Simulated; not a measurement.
# C: two normal modes frozen in, part 2 of 3

A grid of calculations on C (R-3m, No. 166; 2 atoms in the cell), to see where the energy is lowest and how it rises around there.

DFT PBE+D3(BJ), scalar-relativistic, plane waves, PAW. The steps go on from the part before.

### Step 4. Relaxing cell and atoms

Input file input.yaml:

```yaml
crystal:
  lattice:
    - [1.2325360127, 0.7116049987, 3.3242184395]
    - [-1.2325360127, 0.7116049987, 3.3242184395]
    - [0.0, -1.4232099975, 3.3242184395]
  atoms:
    - { symbol: C, position: [0.1665465807, 0.1665465807, 0.1665465807] }
    - { symbol: C, position: [0.8334534193, 0.8334534193, 0.8334534193] }
basis:
  ecutwfc: 520.0
kpoints:
  mp_grid: { grid: [15, 15, 15] }
hamiltonian:
  xc: pbe
  pseudopotentials: { kind: paw, paw: { folder: soft_1 } }
  dispersion: d3bj
scf:
  occupations: { method: gaussian, width: 0.02 }
output:
  forces: true
  stress: true
  eigenvalues: true
relax:
  adjacent_minimum: "off"
  f_tol: 0.005
  max_steps: 80
  cell: { stress_tol: 0.05 }
```

On the command line:

```console
$ dft run input.yaml --threads 1 --pin off --max-ram 2048MiB --backend cpu --events-out ev --progress --plain --runs-dir out
```

Output:

```text
Warning: RAYON_NUM_THREADS=1 ignored (pool sized by the plan → 1); use --threads N
basis.fft_grid_basis auto: the FFT boxes are laid along the combinations [[1, 0, -1], [0, 1, -1], [0, 0, 1]] of the cell's own vectors, 2.465, 2.465 and 3.616 Å long. The dense box has 20×20×27 points. Along the cell's own vectors, as sized, it would have 27×27×27, 1.82 times as many. Of the 12 symmetry operations that the crystal satisfies within crystal.symmetry.tolerance (time reversal apart; of a slab, those that keep its plane) the dense box along the cell's own vectors carries 12, and the one as laid loses 8 of those. basis.fft_grid_basis: typed keeps the cell's own vectors: state it where this run's energies or levels are differenced outside the engine with another run's, or held beside a run that keeps those vectors.
Engine: dft, x86_64-unknown-linux-gnu
Pseudopotentials: kind: paw
Pseudopotential: C, paw, valence charge 4, recommended cutoff 420 eV (normal), <dir>
Functional definition: PBE
  parameter kappa = 0.804
  parameter beta = 0.06672455060314922
  exchange = pbe_x(kappa = kappa, mu = beta*pi^2/3)
  correlation = pbe_c(beta = beta)
Crystal: 2 atoms, lattice volume = 17.494 Å³
Basis set: ecut = 520 eV, 481 PW (Γ), FFT grids on a1−a3, a2−a3, a3, exchange–correlation on 40×40×54 points (8 copies of the dense FFT grid, shifted against one another)
Bands: 8, of which v1, the nominal top of the filled ones, is band 4 counted from 1 (3 counted from 0)
Symmetry: 12 space group operations
Space group: R-3m (ITA 166), of the structure as read, at distance tolerance 2.6e-5 Å
k-points: 344 of 3375
Non-local potential: C, projectors of the file, l = 0: 2, l = 1: 2, l = 2: 1
PAW form: soft (Blöchl's): semilocal exchange-correlation on the pseudo side does not see the compensation charge
PAW one-centre angular grid: C, 110 points (default); XC on 64 Gauss nodes
Initial density: superposition of atomic densities (chi_scale 0.1, normalization cell)
Initial wavefunctions: pseudopotential atomic-orbital guess
Functional: x = pbe(κ = 0.804, μ = 0.2195149727645171), c = pbe(β = 0.06672455060314922)
SCF iter   1: F=—  HF=-503.238662 eV  |F-HF|=—  |Δ(HF+E_count)|=         —  Δρ=1.29e-1  dr2=2.51e0  ethr=3.10e-3  ⟨swp⟩=4.8  Hψ=18920  notcnv=0
preconditioner: auto → none  [insulator: Δε(μ)=0.540 eV  Ē_g=19.207 eV  σ=0.020 eV  W_gap=1.00  n_scr=2 (ndim 8)  ℏωp=25.1 eV  f_vac=0.000  D(μ)=0.00/eV (n_scr^D=0)  ε∞_Penn≈2.7]
SCF iter   2: F=—  HF=-502.327678 eV  |F-HF|=—  |Δ(HF+E_count)|=   9.11e-1  Δρ=5.44e-2  dr2=4.23e-1  ethr=3.10e-3  ⟨swp⟩=2.6  Hψ=8120  notcnv=0
SCF iter   3: F=—  HF=-502.172097 eV  |F-HF|=—  |Δ(HF+E_count)|=   1.56e-1  Δρ=4.28e-3  dr2=1.19e-3  ethr=3.10e-3  ⟨swp⟩=2.5  Hψ=6534  notcnv=0
SCF iter   4: F=—  HF=-502.173184 eV  |F-HF|=—  |Δ(HF+E_count)|=   1.09e-3  Δρ=3.01e-4  dr2=2.41e-5  ethr=1.49e-5  ⟨swp⟩=2.4  Hψ=6916  notcnv=0
SCF iter   5: F=—  HF=-502.173199 eV  |F-HF|=—  |Δ(HF+E_count)|=   1.57e-5  Δρ=7.12e-5  dr2=5.75e-7  ethr=3.01e-7  ⟨swp⟩=2.7  Hψ=4105  notcnv=0
SCF iter   6: F=-502.173200 eV  HF=-502.173200 eV  |F-HF|=4.43e-10  |Δ(HF+E_count)|=   7.76e-7  Δρ=2.07e-6  dr2=3.08e-10  ethr=1.25e-9  ⟨swp⟩=6.1  Hψ=14862  notcnv=0
SCF 1 converged in 6 iterations: F = -502.173200 eV  dr2 = 3.08e-10
relax step   1: F+E_penalty+E_count = -502.17320015 eV  Δ(F+E_penalty+E_count) = +0.000e0 eV  max|allowed force component| = 1.641e-2 eV/Å  Δτ_max = 0.0000 Å  P = +0.087 GPa  Ω = 17.494 Å³  (6 SCF iters, dr2 threshold 1.00e-7 eV, accepted)
Crystal: 2 atoms, lattice volume = 17.611 Å³
Initial density: handed on by an earlier stage of this run
Initial wavefunctions: those handed on with the density
iter 1 solved again at ethr=2.69e-6 eV; its pass at ethr=3.10e-3 eV (dr2=2.16e-4 eV) is discarded
SCF iter   1: F=—  HF=-502.173458 eV  |F-HF|=—  |Δ(HF+E_count)|=         —  Δρ=8.47e-4  dr2=1.68e-4  ethr=2.69e-6  ⟨swp⟩=2.0  Hψ=26176  notcnv=0
preconditioner: auto → none  [insulator: Δε(μ)=0.664 eV  Ē_g=18.412 eV  σ=0.020 eV  W_gap=1.00  n_scr=2 (ndim 8)  ℏωp=25.0 eV  f_vac=0.000  D(μ)=0.00/eV (n_scr^D=0)  ε∞_Penn≈2.8]
SCF iter   2: F=—  HF=-502.173427 eV  |F-HF|=—  |Δ(HF+E_count)|=   3.07e-5  Δρ=3.88e-4  dr2=3.34e-5  ethr=2.10e-6  ⟨swp⟩=2.0  Hψ=3684  notcnv=0
iter 3 did not close the SCF: its close was put off for the readings that it lacked (scf_convergence_deferred on its scf_iter line)
SCF iter   3: F=-502.173422 eV  HF=-502.173421 eV  |F-HF|=1.57e-7  |Δ(HF+E_count)|=   5.58e-6  Δρ=4.30e-5  dr2=1.69e-7  ethr=4.18e-7  ⟨swp⟩=2.8  Hψ=4147  notcnv=0
iter 4 did not close the SCF: its close was put off for the readings that it lacked (scf_convergence_deferred on its scf_iter line)
SCF iter   4: F=-502.173422 eV  HF=-502.173422 eV  |F-HF|=5.28e-10  |Δ(HF+E_count)|=   1.62e-7  Δρ=2.13e-6  dr2=3.55e-10  ethr=2.11e-9  ⟨swp⟩=2.7  Hψ=3846  notcnv=0
iter 5 did not close the SCF: its close was put off for the readings that it lacked (scf_convergence_deferred on its scf_iter line)
SCF iter   5: F=-502.173422 eV  HF=-502.173422 eV  |F-HF|=3.23e-11  |Δ(HF+E_count)|=  7.53e-10  Δρ=4.32e-7  dr2=1.25e-11  ethr=4.44e-12  ⟨swp⟩=2.3  Hψ=4204  notcnv=0
SCF iter   6: F=-502.173422 eV  HF=-502.173422 eV  |F-HF|=1.14e-13  |Δ(HF+E_count)|=  3.60e-11  Δρ=3.27e-8  dr2=1.03e-13  ethr=1.00e-12  ⟨swp⟩=1.0  Hψ=7154  notcnv=0
SCF 2 converged in 6 iterations: F = -502.173422 eV  dr2 = 1.03e-13
relax step   2: F+E_penalty+E_count = -502.17342151 eV  Δ(F+E_penalty+E_count) = -2.214e-4 eV  max|allowed force component| = 3.384e-3 eV/Å  Δτ_max = 0.0006 Å  P = +0.052 GPa  Ω = 17.611 Å³  energy of the carried Pulay correction = -5.820e-6 eV  (6 SCF iters, dr2 threshold 2.00e-7 eV, accepted)
Crystal: 2 atoms, lattice volume = 17.685 Å³
iter 1 solved again at ethr=1.07e-6 eV; its pass at ethr=3.10e-3 eV (dr2=8.54e-5 eV) is discarded
SCF iter   1: F=—  HF=-502.173467 eV  |F-HF|=—  |Δ(HF+E_count)|=         —  Δρ=5.29e-4  dr2=6.72e-5  ethr=1.07e-6  ⟨swp⟩=2.0  Hψ=26242  notcnv=0
preconditioner: auto → none  [insulator: Δε(μ)=0.648 eV  Ē_g=18.401 eV  σ=0.020 eV  W_gap=1.00  n_scr=2 (ndim 8)  ℏωp=25.0 eV  f_vac=0.001  D(μ)=0.00/eV (n_scr^D=0)  ε∞_Penn≈2.8]
SCF iter   2: F=—  HF=-502.173461 eV  |F-HF|=—  |Δ(HF+E_count)|=   5.84e-6  Δρ=2.41e-4  dr2=1.33e-5  ethr=8.40e-7  ⟨swp⟩=2.0  Hψ=3708  notcnv=0
SCF iter   3: F=—  HF=-502.173459 eV  |F-HF|=—  |Δ(HF+E_count)|=   2.11e-6  Δρ=2.70e-5  dr2=6.71e-8  ethr=1.66e-7  ⟨swp⟩=2.8  Hψ=4161  notcnv=0
iter 4 did not close the SCF: its close was put off for the readings that it lacked (scf_convergence_deferred on its scf_iter line)
SCF iter   4: F=-502.173459 eV  HF=-502.173459 eV  |F-HF|=2.17e-10  |Δ(HF+E_count)|=   6.47e-8  Δρ=1.19e-6  dr2=1.15e-10  ethr=8.39e-10  ⟨swp⟩=2.6  Hψ=3761  notcnv=0
iter 5 did not close the SCF: its close was put off for the readings that it lacked (scf_convergence_deferred on its scf_iter line)
SCF iter   5: F=-502.173459 eV  HF=-502.173459 eV  |F-HF|=1.14e-11  |Δ(HF+E_count)|=  2.91e-10  Δρ=2.53e-7  dr2=4.16e-12  ethr=1.44e-12  ⟨swp⟩=2.1  Hψ=4169  notcnv=0
SCF iter   6: F=-502.173459 eV  HF=-502.173459 eV  |F-HF|=1.14e-13  |Δ(HF+E_count)|=  1.28e-11  Δρ=1.98e-8  dr2=3.58e-14  ethr=1.00e-12  ⟨swp⟩=1.1  Hψ=6914  notcnv=0
SCF 3 converged in 6 iterations: F = -502.173459 eV  dr2 = 3.58e-14
relax step   3: F+E_penalty+E_count = -502.17345916 eV  Δ(F+E_penalty+E_count) = -3.765e-5 eV  max|allowed force component| = 2.709e-3 eV/Å  Δτ_max = 0.0002 Å  P = +0.013 GPa  Ω = 17.685 Å³  energy of the carried Pulay correction = -9.458e-6 eV  (6 SCF iters, dr2 threshold 6.37e-8 eV, accepted)
Basis set: ecut = 520 eV, 481 PW (Γ), FFT grids on a1−a3, a2−a3, a3, exchange–correlation on 40×40×60 points (8 copies of the dense FFT grid, shifted against one another)
Initial wavefunctions: pseudopotential atomic-orbital guess (no wavefunctions were taken with the density)
iter 1 solved again at ethr=7.53e-8 eV; its pass at ethr=3.10e-3 eV (dr2=6.02e-6 eV) is discarded
SCF iter   1: F=—  HF=-502.173458 eV  |F-HF|=—  |Δ(HF+E_count)|=         —  Δρ=5.42e-6  dr2=4.14e-10  ethr=7.53e-8  ⟨swp⟩=3.4  Hψ=27055  notcnv=0
eigensolver tolerance schedule: the retry pair's looser diagonalisation over-reported the residual by 14558.21 of it (diagonalisation noise at 0.55 of the residual, at the tolerance the schedule requests for it); recorded, not acted on — ethr = c·dr2/N_el stays at c = 1.0e-1
preconditioner: auto → none  [insulator: Δε(μ)=0.648 eV  Ē_g=18.404 eV  σ=0.020 eV  W_gap=1.00  n_scr=2 (ndim 8)  ℏωp=25.0 eV  f_vac=0.000  D(μ)=0.00/eV (n_scr^D=0)  ε∞_Penn≈2.8]
SCF iter   2: F=—  HF=-502.173465 eV  |F-HF|=—  |Δ(HF+E_count)|=   7.91e-6  Δρ=2.78e-6  dr2=1.07e-10  ethr=5.17e-12  ⟨swp⟩=3.0  Hψ=4757  notcnv=0
iter 3 did not close the SCF: its close was put off for the readings that it lacked (scf_convergence_deferred on its scf_iter line)
SCF iter   3: F=-502.173465 eV  HF=-502.173465 eV  |F-HF|=3.75e-12  |Δ(HF+E_count)|=   3.08e-9  Δρ=2.00e-7  dr2=3.47e-12  ethr=1.34e-12  ⟨swp⟩=2.0  Hψ=4128  notcnv=0
iter 4 did not close the SCF: its close was put off for the readings that it lacked (scf_convergence_deferred on its scf_iter line)
SCF iter   4: F=-502.173465 eV  HF=-502.173465 eV  |F-HF|=2.27e-13  |Δ(HF+E_count)|=  4.66e-12  Δρ=6.41e-8  dr2=4.59e-13  ethr=1.00e-12  ⟨swp⟩=1.0  Hψ=2752  notcnv=0
iter 5 did not close the SCF: its close was put off for the readings that it lacked (scf_convergence_deferred on its scf_iter line)
SCF iter   5: F=-502.173465 eV  HF=-502.173465 eV  |F-HF|=0.00e0  |Δ(HF+E_count)|=  3.41e-13  Δρ=3.99e-9  dr2=7.61e-16  ethr=1.00e-12  ⟨swp⟩=1.0  Hψ=2752  notcnv=0
iter 6 did not close the SCF: its close was put off for the readings that it lacked (scf_convergence_deferred on its scf_iter line)
SCF iter   6: F=-502.173465 eV  HF=-502.173465 eV  |F-HF|=0.00e0  |Δ(HF+E_count)|=  2.27e-13  Δρ=5.02e-10  dr2=1.83e-17  ethr=1.00e-12  ⟨swp⟩=1.0  Hψ=2752  notcnv=0
SCF iter   7: F=-502.173465 eV  HF=-502.173465 eV  |F-HF|=0.00e0  |Δ(HF+E_count)|=    0.00e0  Δρ=3.69e-10  dr2=1.84e-17  ethr=1.00e-12  ⟨swp⟩=2.2  Hψ=7910  notcnv=0
SCF 4 converged in 7 iterations: F = -502.173465 eV  dr2 = 1.84e-17
relax step   4: F+E_penalty+E_count = -502.17346545 eV  Δ(F+E_penalty+E_count) = -6.294e-6 eV  max|allowed force component| = 2.708e-3 eV/Å  Δτ_max = 0.0000 Å  P = +0.012 GPa  Ω = 17.685 Å³  stress off target by 1.63e-2 GPa  SCF on the basis re-selected at this cell (its energy is not comparable with the rows above)  (7 SCF iters)
basis re-selected at this cell: Δ(F+E_penalty+E_count) = -6.294e-6 eV, ΔP = -0.001 GPa vs the last step (what re-selecting the basis moved, of the pressure what is left beyond the Pulay correction that the steps carried, after the strain that the cell walked since its last selection, with what the two solves' SCF thresholds leave and, on support functions, any second-order correction that the steps lacked; it is no measure of the basis error at this ecutwfc). The dense FFT grid was sized anew with the basis: this SCF ran on 20×20×30 points, the steps before it on 20×20×27, so part of this shift can come from that change (see relax.cell in the input reference). This SCF's stress stands 1.63e-2 GPa from its target on what of the cell is left free (relax.cell.stress_tol is 5.00e-2 GPa) and its largest allowed force component is 2.71e-3 eV/Å (relax.f_tol is 5.00e-3 eV/Å): within both
SCF converged after 7 iterations
Free energy (F): -502.173465 eV
Harris-Foulkes:  -502.173465 eV  (|F-HF|=0.00e0)
Internal energy: -502.173465 eV  (E = F + TS)
E sigma→0 (E₀):  -502.173465 eV
Fermi energy:    6.984838 eV
--- Per-component energies (eV) ---
  E_band       = -17.166014
  E_kinetic    = 177.089373
  E_local      = -294.111983  (includes V_loc(G=0)·N_el)
  E_nonlocal   = 46.942808
  E_hartree    = 92.163156
  E_xc         = -93.950702
  E_vxc        = -115.707211  (∫ρ·V_xc dr)
  E_paw        = -200.218215  (= ΣΔE_a)
  E_vpaw       = -15.705313  (= ΣTr[D̂ρ^β])
  E_aug_tail   = 0.000000  (compensation charges beyond the density's cutoff)
  E_ewald      = -229.775831
  E_disp       = -0.312071  (pairwise vdW)
  E_smearing   = -0.000000  (= −TS)
  E_closure    = -0.000000  (closes the sum)
  Σ components = -502.173465   (vs F -502.173465, Δ=0.00e0)
--- Forces (eV/Å), atoms counted from 1 ---
  atom   1  C      0.00000000    -0.00000000     0.00270775
  atom   2  C     -0.00000000     0.00000000    -0.00270775
  max |Σ_I F_I| component: 8.67e-19 eV/Å
--- Stress (GPa, compression-positive) ---
        0.016279      -0.000000      -0.000000
       -0.000000       0.016279       0.000000
       -0.000000       0.000000       0.004522
  P = ⅓ Tr σ = 0.0124 GPa (0.124 kbar)
--- Band table (eV; the first three rows and the last of 344) ---
  k-point 0: bands = ["-12.6741", "0.4169", "3.9818", "3.9818", "11.2558", "15.3755", "15.3755", "18.3141"]
  k-point 1: bands = ["-12.5668", "0.5259", "3.5573", "3.7606", "11.4080", "15.4345", "15.8234", "17.9421"]
  k-point 2: bands = ["-12.2458", "0.8517", "2.4280", "3.1993", "11.8636", "15.4743", "16.9216", "17.0568"]
  k-point 343: bands = ["-12.2742", "-1.3998", "3.5362", "3.7411", "15.3666", "15.7743", "17.5799", "18.1745"]
--- Relaxed structure (3 steps of the walk, 3 accepted, 1 SCFs on fresh bases) ---
  F+E_penalty+E_count = -502.17346545 eV   max|allowed force component| = 2.708e-3 eV/Å   (the final SCF, on the basis selected at the relaxed cell)
  cell:  # Å, volume = 17.6853 Å³
    - [1.2324809262178422, 0.7115731945060993, 3.3609366219876704]
    - [-1.2324809262178422, 0.7115731945060993, 3.3609366219876704]
    - [-8.360357597851593e-34, -1.4231463890627511, 3.360936621976967]
  atoms:
    - { symbol: C, position: [0.1665956179352496, 0.1665956179352496, 0.1665956179352496] }
    - { symbol: C, position: [0.8334043820647502, 0.8334043820647502, 0.8334043820647503] }
```

It took 8.4 s on 1 thread of AMD EPYC 9R45 (Zen 5), shared host; peak memory 0.43 GiB.

The steps of the relaxation:

| step | E - E(step 1) (eV/cell) | largest force component (eV/Å) | pressure (GPa) | volume (Å³) |
| --- | --- | --- | --- | --- |
| 1 | 0.0000 | 0.0164 | 0.09 | 17.49 |
| 2 | -0.0002 | 0.0034 | 0.05 | 17.61 |
| 3 | -0.0003 | 0.0027 | 0.01 | 17.69 |
| 4 | -0.0003 | 0.0027 | 0.01 | 17.69 |

Step 1 is the start. Step 4 repeats the geometry before it on a plane-wave basis chosen anew for that cell, so its energy need not be comparable with the rows above.

Lengths and angles in the start's conventional setting:

|  | before | after | change |
| --- | --- | --- | --- |
| a (Å) | 2.465 | 2.465 | 0.0 % |
| b (Å) | 2.465 | 2.465 | 0.0 % |
| c (Å) | 9.973 | 10.083 | +1.1 % |
| volume (Å³/atom) | 8.75 | 8.84 | +1.1 % |
| shortest distance (Å) | 1.423 | 1.423 | 0.0 % |
| space group (0.01 Å) | R-3m | R-3m | same |

The run keeps the 12 symmetry operations of the start, so it could not have lowered the symmetry.

### Step 5. Reference cell

Input file input.yaml:

```yaml
crystal:
  lattice:
    - [1.2324809262, 0.7115731945, 3.360936622]
    - [-1.2324809262, 0.7115731945, 3.360936622]
    - [0.0, -1.4231463891, 3.360936622]
  atoms:
    - { symbol: C, position: [0.1665956179, 0.1665956179, 0.1665956179] }
    - { symbol: C, position: [0.8334043821, 0.8334043821, 0.8334043821] }
basis:
  ecutwfc: 520.0
kpoints:
  mp_grid: { grid: [15, 15, 15] }
hamiltonian:
  xc: pbe
  pseudopotentials: { kind: paw, paw: { folder: soft_1 } }
  dispersion: d3bj
scf:
  occupations: { method: gaussian, width: 0.05 }
output:
  forces: true
  stress: true
  eigenvalues: true
```

On the command line:

```console
$ dft run input.yaml --threads 1 --pin off --max-ram 2048MiB --backend cpu --events-out ev --progress --plain --runs-dir out
```

Output, shortened:

```text
Warning: RAYON_NUM_THREADS=1 ignored (pool sized by the plan → 1); use --threads N
[...]
[... 3 set-up lines as earlier in the session ...]
[...]
Crystal: 2 atoms, lattice volume = 17.685 Å³
Basis set: ecut = 520 eV, 481 PW (Γ), FFT grids on a1−a3, a2−a3, a3, exchange–correlation on 40×40×60 points (8 copies of the dense FFT grid, shifted against one another)
[...]
--- Forces (eV/Å), atoms counted from 1 ---
  atom   1  C      0.00000000    -0.00000000     0.00270842
  atom   2  C     -0.00000000     0.00000000    -0.00270842
[...]
--- Stress (GPa, compression-positive) ---
        0.016043      -0.000000      -0.000000
       -0.000000       0.016043       0.000000
       -0.000000       0.000000       0.004599
  P = ⅓ Tr σ = 0.0122 GPa (0.122 kbar)
--- Band table (eV; the first three rows and the last of 344) ---
  k-point 0: bands = ["-12.6742", "0.4169", "3.9818", "3.9818", "11.2557", "15.3755", "15.3755", "18.3141"]
[...]
```

It took 1.8 s on 1 thread of AMD EPYC 9R45 (Zen 5), shared host; peak memory 0.4 GiB.

### Step 6. Harmonic modes of this cell

Changes to input.yaml since step 5:

```diff
@@ -19,4 +19,8 @@
 output:
-  forces: true
-  stress: true
   eigenvalues: true
+phonons:
+  method: fd
+  supercell: [1, 1, 1]
+  amplitude: 0.02
+  eigenvectors: true
+  dielectric: false
```

On the command line:

```console
$ dft run input.yaml --threads 1 --pin off --max-ram 2048MiB --backend cpu --events-out ev --progress --plain --runs-dir out
```

Output, shortened:

```text
Warning: RAYON_NUM_THREADS=1 ignored (pool sized by the plan → 1); use --threads N
[...]
[... 3 set-up lines as earlier in the session ...]
[...]
Crystal: 2 atoms, lattice volume = 17.685 Å³
Basis set: ecut = 520 eV, 481 PW (Γ), exchange–correlation on 60×60×60 points (8 copies of the dense FFT grid, shifted against one another)
[...]
  largest component of a force at the reference: 2.7e-3 eV/Å
  ASR residual per site (eV/Å²): 1.19e-4 1.19e-4
  Γ frequencies (cm⁻¹): 0.00 0.00 0.00 865.94 1563.51 1563.51
  density of states and harmonic sums: on the 29×29×29 q-mesh, interpolated from the force constants of a 1×1×1 supercell (no non-analytic term)
  largest difference from the sums on the solved wave vectors: F 9.41e-2 eV, S 3.54e-4 and C_V 2.53e-4 eV/K
[...]
```

Run time: 16 s. Hardware: 1 thread of AMD EPYC 9R45 (Zen 5), shared host; peak memory 0.64 GiB.

The modes, lowest first (cm⁻¹, without the LO–TO term): 1: 0, 2: 0, 3: 0, 4: 866, 5: 1564, 6: 1564. Three modes near zero are the rigid translations.

### Step 7. The grid

The energy is mapped over two normal modes frozen in (zone-centre modes of the cell shown).

First coordinate, amplitude of mode 4 (866 cm⁻¹), largest displacement: 9 values from −0.095 Å. Second coordinate, amplitude of mode 6 (1564 cm⁻¹), largest displacement: 9 values from −0.060 Å.

Nothing else is relaxed (the cell and all other modes fixed). Energies count from the relaxed high-symmetry cell. Points are written as (first, second).

Displacement patterns for an amplitude of 1 (Å):

```
atom     x1     y1      z1     x2      y2     z2
  C1  0.000  0.000   1.000  0.000   1.000  0.000
  C2  0.000  0.000  -1.000  0.000  -1.000  0.000
```

Below, 8 of the grid's runs; all are launched alike.

### Step 8. Point (−0.095 Å, −0.060 Å)

Input file input.yaml:

```yaml
crystal:
  lattice:
    - [1.2324809262, 0.7115731945, 3.360936622]
    - [-1.2324809262, 0.7115731945, 3.360936622]
    - [0.0, -1.4231463891, 3.360936622]
  atoms:
    - { symbol: C, position: [0.1431202731, 0.1431202731, 0.1852803773] }
    - { symbol: C, position: [0.8568797269, 0.8568797269, 0.8147196227] }
basis:
  ecutwfc: 520.0
kpoints:
  mp_grid: { grid: [15, 15, 15] }
hamiltonian:
  xc: pbe
  pseudopotentials: { kind: paw, paw: { folder: soft_1 } }
  dispersion: d3bj
scf:
  occupations: { method: gaussian, width: 0.05 }
output:
  forces: true
  stress: true
  eigenvalues: true
```

On the command line:

```console
$ dft run input.yaml --threads 1 --pin off --max-ram 2048MiB --backend cpu --events-out ev --progress --plain --runs-dir out
```

Output, shortened:

```text
Warning: RAYON_NUM_THREADS=1 ignored (pool sized by the plan → 1); use --threads N
[...]
[... 3 set-up lines as earlier in the session ...]
[...]
Crystal: 2 atoms, lattice volume = 17.685 Å³
Basis set: ecut = 520 eV, 481 PW (Γ), FFT grids on a1−a3, a2−a3, a3, exchange–correlation on 40×40×60 points (8 copies of the dense FFT grid, shifted against one another)
[...]
--- Forces (eV/Å), atoms counted from 1 ---
  atom   1  C     -0.00000000     6.84135349     2.83996014
  atom   2  C      0.00000000    -6.84135349    -2.83996014
[...]
--- Stress (GPa, compression-positive) ---
       -2.248086      -0.000000      -0.000000
       -0.000000      22.450837     -11.789654
       -0.000000     -11.789640      -5.705001
  P = ⅓ Tr σ = 4.8326 GPa (48.326 kbar)
--- Band table (eV; the first three rows and the last of 904) ---
  k-point 0: bands = ["-12.6181", "0.5050", "2.6655", "6.0885", "10.4605", "13.0833", "17.1495", "18.9663"]
[...]
```

It took 4.6 s on 1 thread of AMD EPYC 9R45 (Zen 5), shared host; peak memory 0.51 GiB.

Energy on the map's scale: 0.694 eV.

### Step 9. Point (0.024 Å, 0.030 Å)

Changes to input.yaml since step 8:

```diff
@@ -6,4 +6,4 @@
   atoms:
-    - { symbol: C, position: [0.1431202731, 0.1431202731, 0.1852803773] }
-    - { symbol: C, position: [0.8568797269, 0.8568797269, 0.8147196227] }
+    - { symbol: C, position: [0.1759728372, 0.1759728372, 0.1548927851] }
+    - { symbol: C, position: [0.8240271628, 0.8240271628, 0.8451072149] }
 basis:
```

On the command line:

```console
$ dft run input.yaml --threads 1 --pin off --max-ram 2048MiB --backend cpu --events-out ev --progress --plain --runs-dir out
```

Output, shortened:

```text
[...]
SCF converged after 6 iterations
Free energy (F): -502.063501 eV
[...]
E sigma→0 (E₀):  -502.063499 eV
Entropy (-TS):   -0.000005 eV (-0.002 meV/atom)
Fermi energy:    6.950464 eV
[...]
--- Forces (eV/Å), atoms counted from 1 ---
  atom   1  C     -0.00000000    -2.95838447    -0.76137954
  atom   2  C      0.00000000     2.95838447     0.76137954
[...]
--- Stress (GPa, compression-positive) ---
        7.753240      -0.000000      -0.000000
       -0.000000      -3.333953      -1.199468
       -0.000000      -1.199465      -0.110430
  P = ⅓ Tr σ = 1.4363 GPa (14.363 kbar)
--- Band table (eV; the first three rows and the last of 904) ---
  k-point 0: bands = ["-12.6746", "0.4106", "3.1094", "4.9324", "11.2078", "14.1878", "16.5730", "18.3856"]
[...]
```

Run time: 4.6 s. Hardware: 1 thread of AMD EPYC 9R45 (Zen 5), shared host; peak memory 0.51 GiB.

On the map this point reads 0.110 eV.

(Part 2 of 3 ends here.)
